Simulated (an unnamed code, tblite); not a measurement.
# Fac-VBr3(THF)3 (C12H24Br3O3V): spin-state energies by level

Is the triplet the ground state of fac-VBr3(THF)3 (C12H24Br3O3V)? Other spin states are computed and compared level by level.

The runs use the unnamed code, Gaussian basis; as each input shows.

The runs, in order: singlet, relaxed (GFN1-xTB, GFN2-xTB, PBE0-D4/def2-TZVP, PBE-D4/def2-TZVP, r2SCAN-D4/def2-TZVP, CAM-B3LYP-D4/def2-TZVP, LC-ωPBE/def2-TZVP, HF/STO-3G, MP2/def2-SVP); the triplet's energies come from earlier runs.

### 1 The geometry

The triplet was relaxed beforehand with PBE-D4/def2-SVP.

43 atoms, charge 0, spin multiplicity 3.

Atoms are counted from 1 here; the program's logs count them from 0.

Bond lengths: V1–Br2 2.445 Å, V1–O3 2.215 Å, V1–Br16 2.446 Å, V1–O17 2.214 Å, V1–Br30 2.445 Å, V1–O31 2.213 Å, O3–C4 1.457 Å, O3–C7 1.468 Å, C4–C5 1.523 Å, C4–H8 1.108 Å, C4–H9 1.111 Å, C5–C6 1.533 Å, C5–H10 1.108 Å, C5–H11 1.111 Å, C6–C7 1.522 Å, C6–H12 1.110 Å, C6–H13 1.107 Å, C7–H14 1.105 Å and more. Angles: Br2–V1–O3 167.7°, Br2–V1–Br16 98.1°, Br2–V1–O17 93.2°, Br2–V1–Br30 98.2°, Br2–V1–O31 85.1°, O3–V1–Br16 84.9°, O3–V1–O17 83.0°, O3–V1–Br30 93.1°, O3–V1–O31 82.9°, Br16–V1–O17 167.7°, Br16–V1–Br30 98.2°, Br16–V1–O31 93.3°, O17–V1–Br30 84.9°, O17–V1–O31 82.8°, Br30–V1–O31 167.4°, V1–O3–C4 119.5°, V1–O3–C7 120.1°, C4–O3–C7 109.3° and more.

Formally the metal is d2. No spin-orbit coupling is included.

### 2 Relaxing the singlet

Input file in.yaml:

```yaml
crystal:
  periodic: [false, false, false]
  atoms:
    - {symbol: V, position_ang: [0.908952, 0.937596, 0.939945]}
    - {symbol: Br, position_ang: [0.791394, 0.672833, 3.367344]}
    - {symbol: O, position_ang: [0.884258, 0.721484, -1.264707]}
    - {symbol: C, position_ang: [1.285415, -0.543514, -1.865430]}
    - {symbol: C, position_ang: [1.630329, -0.205837, -3.310027]}
    - {symbol: C, position_ang: [2.248241, 1.188259, -3.151718]}
    - {symbol: C, position_ang: [1.333780, 1.828902, -2.117067]}
    - {symbol: H, position_ang: [0.450856, -1.261267, -1.742833]}
    - {symbol: H, position_ang: [2.175547, -0.918223, -1.315557]}
    - {symbol: H, position_ang: [2.318663, -0.949010, -3.757926]}
    - {symbol: H, position_ang: [0.714504, -0.163056, -3.937534]}
    - {symbol: H, position_ang: [3.275930, 1.107859, -2.741198]}
    - {symbol: H, position_ang: [2.290168, 1.769015, -4.093760]}
    - {symbol: H, position_ang: [1.824328, 2.577837, -1.468835]}
    - {symbol: H, position_ang: [0.428978, 2.285221, -2.574944]}
    - {symbol: Br, position_ang: [3.342303, 0.866822, 0.702659]}
    - {symbol: O, position_ang: [-1.290479, 0.863474, 0.699951]}
    - {symbol: C, position_ang: [-1.885787, 1.233154, -0.577419]}
    - {symbol: C, position_ang: [-3.339907, 1.557285, -0.259949]}
    - {symbol: C, position_ang: [-3.208729, 2.194059, 1.128432]}
    - {symbol: C, position_ang: [-2.167223, 1.304031, 1.791252]}
    - {symbol: H, position_ang: [-1.741943, 0.389419, -1.280357]}
    - {symbol: H, position_ang: [-1.347436, 2.125994, -0.961693]}
    - {symbol: H, position_ang: [-3.790936, 2.228833, -1.016424]}
    - {symbol: H, position_ang: [-3.952266, 0.631553, -0.213338]}
    - {symbol: H, position_ang: [-2.814233, 3.227319, 1.040999]}
    - {symbol: H, position_ang: [-4.158251, 2.226765, 1.697281]}
    - {symbol: H, position_ang: [-1.539028, 1.810814, 2.546432]}
    - {symbol: H, position_ang: [-2.615946, 0.394211, 2.246828]}
    - {symbol: Br, position_ang: [0.621153, 3.362984, 0.837640]}
    - {symbol: O, position_ang: [0.709740, -1.266136, 0.881750]}
    - {symbol: C, position_ang: [-0.555003, -1.880493, 1.265944]}
    - {symbol: C, position_ang: [-0.209300, -3.323298, 1.610664]}
    - {symbol: C, position_ang: [1.180934, -3.157899, 2.235249]}
    - {symbol: C, position_ang: [1.818688, -2.119840, 1.323373]}
    - {symbol: H, position_ang: [-1.263995, -1.762290, 0.423481]}
    - {symbol: H, position_ang: [-0.944155, -1.335678, 2.152723]}
    - {symbol: H, position_ang: [-0.953006, -3.776615, 2.294807]}
    - {symbol: H, position_ang: [-0.158329, -3.949803, 0.694684]}
    - {symbol: H, position_ang: [1.093939, -2.747779, 3.262428]}
    - {symbol: H, position_ang: [1.766595, -4.096695, 2.278968]}
    - {symbol: H, position_ang: [2.569681, -1.472639, 1.812195]}
    - {symbol: H, position_ang: [2.271568, -2.575641, 0.415689]}
basis:
  gaussian: {orbitals: def2-SVP, fitting: {mean_field: def2-universal-jkfit}}
hamiltonian: {xc: pbe, dispersion: d4}
scf: {lower_state_search: "off"}
output: {orbitals: {seedname: orbitals}}
relax: {f_tol: 0.03, max_steps: 70}
```

Command:

```bash
$ dft run in.yaml --threads 4 --pin off --events-out ev --progress --plain --max-ram 46080MiB --backend cuda --devices 0, --max-vram 37GiB
```

The program printed:

```text
Functional definition: PBE
  name "PBE"
  cite "Perdew, Burke & Ernzerhof, Phys. Rev. Lett. 77, 3865 (1996) doi:10.1103/PhysRevLett.77.3865"
  parent pbe
  parameter kappa = 0.804
  parameter beta = 0.06672455060314922
  exchange = pbe_x(kappa = kappa, mu = beta*pi^2/3)
  correlation = pbe_c(beta = beta)
these checks for a lower state are left out or cut short: stability, starts, cluster_reference, orbital_swaps, neighbouring_geometries, increment
2625 factors; integrals over basis functions are off by at most 2.2e-1 eV
mean field evaluation 1: about -254669.0268 eV, gradient 1.2e2 eV
mean field evaluation 2: about -254525.7758 eV, gradient 2.3e2 eV
mean field evaluation 4: about -254401.4857 eV, gradient 3.9e2 eV
mean field evaluation 8: about -254703.0265 eV, gradient 3.4e-1 eV
mean field evaluation 16: about -254703.0374 eV, gradient 5.5e-5 eV
mean field -254703.03735416 eV, -9360.1639788459 hartree, gradient 3.3e-6 eV, S^2 0.000000; 0 other end points of the search recorded, 0 dependent functions left out
the calculation of the forces begins
reference -254703.03743699 eV, -9360.1639818898 hartree; 124, 124 occupied and 333, 333 virtual orbitals, 2625 factors
relax step   1: F+E_penalty+E_count = -254704.73857688 eV  Δ(F+E_penalty+E_count) = +0.000e0 eV  max|allowed force component| = 2.653e-1 eV/Å  Δτ_max = 0.0000 Å  (78 SCF iters, accepted)
these checks for a lower state are left out or cut short: stability, starts, cluster_reference, orbital_swaps, neighbouring_geometries, increment
2625 factors; integrals over basis functions are off by at most 2.2e-1 eV
mean field -254703.06789430 eV, -9360.1651011754 hartree, gradient 9.7e-6 eV, S^2 0.000000; 0 other end points of the search recorded, 0 dependent functions left out
the calculation of the forces begins
reference -254703.06797727 eV, -9360.1651042243 hartree; 124, 124 occupied and 333, 333 virtual orbitals, 2625 factors
relax step   2: F+E_penalty+E_count = -254704.76946098 eV  Δ(F+E_penalty+E_count) = -3.088e-2 eV  max|allowed force component| = 2.104e-1 eV/Å  Δτ_max = 0.1944 Å  (33 SCF iters, accepted)
these checks for a lower state are left out or cut short: stability, starts, cluster_reference, orbital_swaps, neighbouring_geometries, increment
2625 factors; integrals over basis functions are off by at most 2.2e-1 eV
mean field evaluation 32: about -254703.1028 eV, gradient 6.2e-3 eV
mean field -254703.10278284 eV, -9360.1663833056 hartree, gradient 2.2e-6 eV, S^2 0.000000; 0 other end points of the search recorded, 0 dependent functions left out
the calculation of the forces begins
reference -254703.10286575 eV, -9360.1663863526 hartree; 124, 124 occupied and 333, 333 virtual orbitals, 2625 factors
relax step   3: F+E_penalty+E_count = -254704.80512274 eV  Δ(F+E_penalty+E_count) = -3.566e-2 eV  max|allowed force component| = 1.248e-1 eV/Å  Δτ_max = 0.0788 Å  (32 SCF iters, accepted)
these checks for a lower state are left out or cut short: stability, starts, cluster_reference, orbital_swaps, neighbouring_geometries, increment
2625 factors; integrals over basis functions are off by at most 2.2e-1 eV
mean field -254703.10907354 eV, -9360.1666144847 hartree, gradient 2.9e-6 eV, S^2 0.000000; 0 other end points of the search recorded, 0 dependent functions left out
the calculation of the forces begins
reference -254703.10915628 eV, -9360.1666175251 hartree; 124, 124 occupied and 333, 333 virtual orbitals, 2625 factors
relax step   4: F+E_penalty+E_count = -254704.82109331 eV  Δ(F+E_penalty+E_count) = -1.597e-2 eV  max|allowed force component| = 2.720e-1 eV/Å  Δτ_max = 0.2000 Å  (32 SCF iters, accepted)
these checks for a lower state are left out or cut short: stability, starts, cluster_reference, orbital_swaps, neighbouring_geometries, increment
2625 factors; integrals over basis functions are off by at most 2.2e-1 eV
mean field -254703.13305727 eV, -9360.1674958704 hartree, gradient 2.8e-6 eV, S^2 0.000000; 0 other end points of the search recorded, 0 dependent functions left out
the calculation of the forces begins
reference -254703.13314000 eV, -9360.1674989105 hartree; 124, 124 occupied and 333, 333 virtual orbitals, 2625 factors
relax step   5: F+E_penalty+E_count = -254704.84207476 eV  Δ(F+E_penalty+E_count) = -2.098e-2 eV  max|allowed force component| = 1.235e-1 eV/Å  Δτ_max = 0.0941 Å  (32 SCF iters, accepted)
these checks for a lower state are left out or cut short: stability, starts, cluster_reference, orbital_swaps, neighbouring_geometries, increment
2625 factors; integrals over basis functions are off by at most 2.2e-1 eV
mean field -254703.13025781 eV, -9360.1673929921 hartree, gradient 1.6e-6 eV, S^2 0.000000; 0 other end points of the search recorded, 0 dependent functions left out
the calculation of the forces begins
reference -254703.13034034 eV, -9360.1673960250 hartree; 124, 124 occupied and 333, 333 virtual orbitals, 2625 factors
relax step   6: F+E_penalty+E_count = -254704.84306869 eV  Δ(F+E_penalty+E_count) = -9.939e-4 eV  max|allowed force component| = 1.355e-1 eV/Å  Δτ_max = 0.1143 Å  (32 SCF iters, accepted)
these checks for a lower state are left out or cut short: stability, starts, cluster_reference, orbital_swaps, neighbouring_geometries, increment
2625 factors; integrals over basis functions are off by at most 2.2e-1 eV
mean field evaluation 64: about -254703.0955 eV, gradient 4.4e0 eV
mean field -254703.14816365 eV, -9360.1680510197 hartree, gradient 1.8e-6 eV, S^2 0.000000; 0 other end points of the search recorded, 0 dependent functions left out
the calculation of the forces begins
reference -254703.14824631 eV, -9360.1680540571 hartree; 124, 124 occupied and 333, 333 virtual orbitals, 2625 factors
relax step   7: F+E_penalty+E_count = -254704.85439843 eV  Δ(F+E_penalty+E_count) = -1.133e-2 eV  max|allowed force component| = 7.218e-2 eV/Å  Δτ_max = 0.0654 Å  (34 SCF iters, accepted)
these checks for a lower state are left out or cut short: stability, starts, cluster_reference, orbital_swaps, neighbouring_geometries, increment
2625 factors; integrals over basis functions are off by at most 2.2e-1 eV
mean field -254703.15147844 eV, -9360.1681728358 hartree, gradient 2.1e-6 eV, S^2 0.000000; 0 other end points of the search recorded, 0 dependent functions left out
the calculation of the forces begins
reference -254703.15156109 eV, -9360.1681758731 hartree; 124, 124 occupied and 333, 333 virtual orbitals, 2625 factors
relax step   8: F+E_penalty+E_count = -254704.85860979 eV  Δ(F+E_penalty+E_count) = -4.211e-3 eV  max|allowed force component| = 4.732e-2 eV/Å  Δτ_max = 0.0722 Å  (32 SCF iters, accepted)
these checks for a lower state are left out or cut short: stability, starts, cluster_reference, orbital_swaps, neighbouring_geometries, increment
2625 factors; integrals over basis functions are off by at most 2.2e-1 eV
mean field -254703.15731464 eV, -9360.1683873123 hartree, gradient 1.5e-6 eV, S^2 0.000000; 0 other end points of the search recorded, 0 dependent functions left out
the calculation of the forces begins
reference -254703.15739733 eV, -9360.1683903512 hartree; 124, 124 occupied and 333, 333 virtual orbitals, 2625 factors
relax step   9: F+E_penalty+E_count = -254704.86159775 eV  Δ(F+E_penalty+E_count) = -2.988e-3 eV  max|allowed force component| = 5.081e-2 eV/Å  Δτ_max = 0.0919 Å  (32 SCF iters, accepted)
these checks for a lower state are left out or cut short: stability, starts, cluster_reference, orbital_swaps, neighbouring_geometries, increment
2625 factors; integrals over basis functions are off by at most 2.2e-1 eV
mean field evaluation 96: about -254703.1576 eV, gradient 1.4e-5 eV
mean field -254703.15756510 eV, -9360.1683965166 hartree, gradient 2.3e-6 eV, S^2 0.000000; 0 other end points of the search recorded, 0 dependent functions left out
the calculation of the forces begins
reference -254703.15764778 eV, -9360.1683995548 hartree; 124, 124 occupied and 333, 333 virtual orbitals, 2625 factors
relax step  10: F+E_penalty+E_count = -254704.86305505 eV  Δ(F+E_penalty+E_count) = -1.457e-3 eV  max|allowed force component| = 4.274e-2 eV/Å  Δτ_max = 0.0560 Å  (33 SCF iters, accepted)
these checks for a lower state are left out or cut short: stability, starts, cluster_reference, orbital_swaps, neighbouring_geometries, increment
2625 factors; integrals over basis functions are off by at most 2.2e-1 eV
mean field -254703.15819064 eV, -9360.1684195048 hartree, gradient 5.9e-6 eV, S^2 0.000000; 0 other end points of the search recorded, 0 dependent functions left out
the calculation of the forces begins
reference -254703.15827331 eV, -9360.1684225425 hartree; 124, 124 occupied and 333, 333 virtual orbitals, 2625 factors
relax step  11: F+E_penalty+E_count = -254704.86457429 eV  Δ(F+E_penalty+E_count) = -1.519e-3 eV  max|allowed force component| = 2.545e-2 eV/Å  Δτ_max = 0.0368 Å  (30 SCF iters, accepted)
these checks for a lower state are left out or cut short: stability, starts, cluster_reference, orbital_swaps, neighbouring_geometries, increment
2625 factors; integrals over basis functions are off by at most 2.2e-1 eV
mean field -254703.16041190 eV, -9360.1685011345 hartree, gradient 7.3e-6 eV, S^2 0.000000; 0 other end points of the search recorded, 0 dependent functions left out
the calculation of the forces begins
reference -254703.16049458 eV, -9360.1685041729 hartree; 124, 124 occupied and 333, 333 virtual orbitals, 2625 factors
relax step  12: F+E_penalty+E_count = -254704.86542531 eV  Δ(F+E_penalty+E_count) = -8.510e-4 eV  max|allowed force component| = 2.075e-2 eV/Å  Δτ_max = 0.0356 Å  (29 SCF iters, accepted)
Total energy: -254704.86550799 eV, -9360.2311622600 hartree
Atom 0 at     0.897834     1.002532     0.891730 Å, force     0.004750    -0.006171     0.013358 eV/Å
Atom 1 at     0.817650     0.788303     3.345936 Å, force    -0.011667    -0.005012    -0.008577 eV/Å
Atom 2 at     0.981608     0.873967    -1.260122 Å, force    -0.012506     0.004564     0.006465 eV/Å
Atom 3 at     1.017330    -0.408985    -1.933309 Å, force     0.005002     0.004829    -0.009297 eV/Å
Atom 4 at     1.335008    -0.081365    -3.386545 Å, force    -0.008303    -0.009704     0.015053 eV/Å
Atom 5 at     2.307504     1.092828    -3.223772 Å, force     0.011298     0.008837    -0.002854 eV/Å
Atom 6 at     1.697871     1.871344    -2.063743 Å, force    -0.008700    -0.001697    -0.006079 eV/Å
Atom 7 at     0.039967    -0.906847    -1.777512 Å, force    -0.006437    -0.003316     0.000100 eV/Å
Atom 8 at     1.808777    -1.031578    -1.464681 Å, force     0.011182    -0.007315    -0.002223 eV/Å
Atom 9 at     1.767861    -0.944907    -3.927158 Å, force     0.008984    -0.018437    -0.009361 eV/Å
Atom 10 at     0.418411     0.237337    -3.925778 Å, force    -0.014128     0.002949    -0.005764 eV/Å
Atom 11 at     3.310874     0.718451    -2.935129 Å, force     0.013001    -0.001347    -0.002248 eV/Å
Atom 12 at     2.416907     1.708474    -4.138088 Å, force    -0.003347    -0.000423     0.004482 eV/Å
Atom 13 at     2.443424     2.355971    -1.407459 Å, force     0.018267     0.012151     0.010133 eV/Å
Atom 14 at     0.950706     2.627328    -2.383704 Å, force    -0.005556     0.010013     0.003158 eV/Å
Atom 15 at     3.313119     0.834746     0.754474 Å, force     0.001330    -0.005111    -0.012442 eV/Å
Atom 16 at    -1.253722     0.862332     0.759920 Å, force    -0.004253    -0.012320     0.009002 eV/Å
Atom 17 at    -1.903784     1.040225    -0.530787 Å, force    -0.009659     0.010155    -0.002077 eV/Å
Atom 18 at    -3.358298     1.371578    -0.215281 Å, force     0.005765     0.000164    -0.001193 eV/Å
Atom 19 at    -3.217877     2.151161     1.097053 Å, force    -0.006798     0.001581     0.000827 eV/Å
Atom 20 at    -2.137500     1.364723     1.823279 Å, force     0.007628    -0.007084     0.013076 eV/Å
Atom 21 at    -1.771911     0.108089    -1.115484 Å, force     0.003837    -0.003485    -0.002313 eV/Å
Atom 22 at    -1.392546     1.873835    -1.055936 Å, force    -0.002930     0.003604    -0.002838 eV/Å
Atom 23 at    -3.836791     1.951810    -1.028370 Å, force     0.000418    -0.001132    -0.000577 eV/Å
Atom 24 at    -3.951257     0.445463    -0.060796 Å, force    -0.000723    -0.001380     0.001887 eV/Å
Atom 25 at    -2.858995     3.181802     0.897731 Å, force     0.000199    -0.001845    -0.001007 eV/Å
Atom 26 at    -4.157362     2.213142     1.680048 Å, force    -0.000979     0.000093    -0.001327 eV/Å
Atom 27 at    -1.517057     1.957612     2.518628 Å, force     0.002799     0.001666    -0.005545 eV/Å
Atom 28 at    -2.539452     0.482057     2.366922 Å, force     0.005008     0.007160    -0.007686 eV/Å
Atom 29 at     0.523140     3.381447     0.725483 Å, force     0.000688     0.006555    -0.003203 eV/Å
Atom 30 at     0.813141    -1.232327     0.936159 Å, force    -0.002384    -0.005305     0.020752 eV/Å
Atom 31 at    -0.468112    -1.883071     1.133340 Å, force     0.011603     0.005494    -0.005455 eV/Å
Atom 32 at    -0.126635    -3.333587     1.443785 Å, force     0.013545     0.000131     0.009888 eV/Å
Atom 33 at     1.127724    -3.159690     2.308004 Å, force    -0.006081     0.010905    -0.015406 eV/Å
Atom 34 at     1.857913    -2.012680     1.614796 Å, force    -0.009452     0.001011     0.001161 eV/Å
Atom 35 at    -1.068521    -1.738972     0.213673 Å, force    -0.004373     0.000824     0.005234 eV/Å
Atom 36 at    -0.985239    -1.395994     1.987783 Å, force    -0.006512     0.000648    -0.001139 eV/Å
Atom 37 at    -0.953543    -3.857449     1.962236 Å, force    -0.003623    -0.001099    -0.001340 eV/Å
Atom 38 at     0.106076    -3.892214     0.512519 Å, force    -0.001704     0.000802    -0.004543 eV/Å
Atom 39 at     0.841659    -2.850691     3.334194 Å, force     0.001063    -0.003492     0.002732 eV/Å
Atom 40 at     1.749769    -4.073167     2.379532 Å, force     0.000448     0.000101     0.000396 eV/Å
Atom 41 at     2.387463    -1.340905     2.315500 Å, force    -0.000400     0.004788    -0.002141 eV/Å
Atom 42 at     2.566858    -2.352116     0.830931 Å, force     0.003699    -0.003352    -0.001068 eV/Å
Dipole moment:    -1.161319    -1.133138    -1.306680 e Å
Checks for a lower state left out: stability, starts, cluster_reference, orbital_swaps, neighbouring_geometries, increment
```

Run time: 40 s. Hardware: 1 × H100 (card shared with other runs) with 4 threads of AMD EPYC 7R13, shared host.

Along the way:

```tsv
step	energy from step 1 (eV)	largest force component (eV/Å)
1	0.0000	0.2653
2	-0.0309	0.2104
3	-0.0665	0.1248
4	-0.0825	0.2720
5	-0.1035	0.1235
6	-0.1045	0.1355
7	-0.1158	0.0722
8	-0.1200	0.0473
9	-0.1230	0.0508
10	-0.1245	0.0427
11	-0.1260	0.0254
12	-0.1268	0.0208
```

The force was under the threshold of 0.03 eV/Å already at step 11, but the program went on to step 12.

Distances of close pairs at the start and the end, largest changes first:

```tsv
bond	before (Å)	after (Å)	change (Å)
V1–O3	2.215	2.157	-0.058
V1–O17	2.214	2.160	-0.054
V1–Br30	2.445	2.414	-0.031
V1–O31	2.213	2.237	+0.023
V1–Br16	2.446	2.425	-0.021
V1–Br2	2.445	2.465	+0.020
O3–C4	1.457	1.449	-0.007
O31–C32	1.458	1.451	-0.007
```

### 3 Singlet, GFN1-xTB

Tight binding, by tblite at 300 K electronic temperature and without a spin-polarisation term:

```python
tblite.interface.Calculator('GFN1-xTB', numbers, positions, charge=0, uhf=0).singlepoint()
```

Energy -1784.5980 eV, HOMO -8.05 eV, LUMO -8.00 eV; 0.13 s.

### 4 Singlet, GFN2-xTB

Tight binding, by tblite at 300 K electronic temperature and without a spin-polarisation term:

```python
tblite.interface.Calculator('GFN2-xTB', numbers, positions, charge=0, uhf=0).singlepoint()
```

Energy -1756.0167 eV, HOMO -8.81 eV, LUMO -8.72 eV; 0.11 s.

(Part 1 of 2 ends here.)
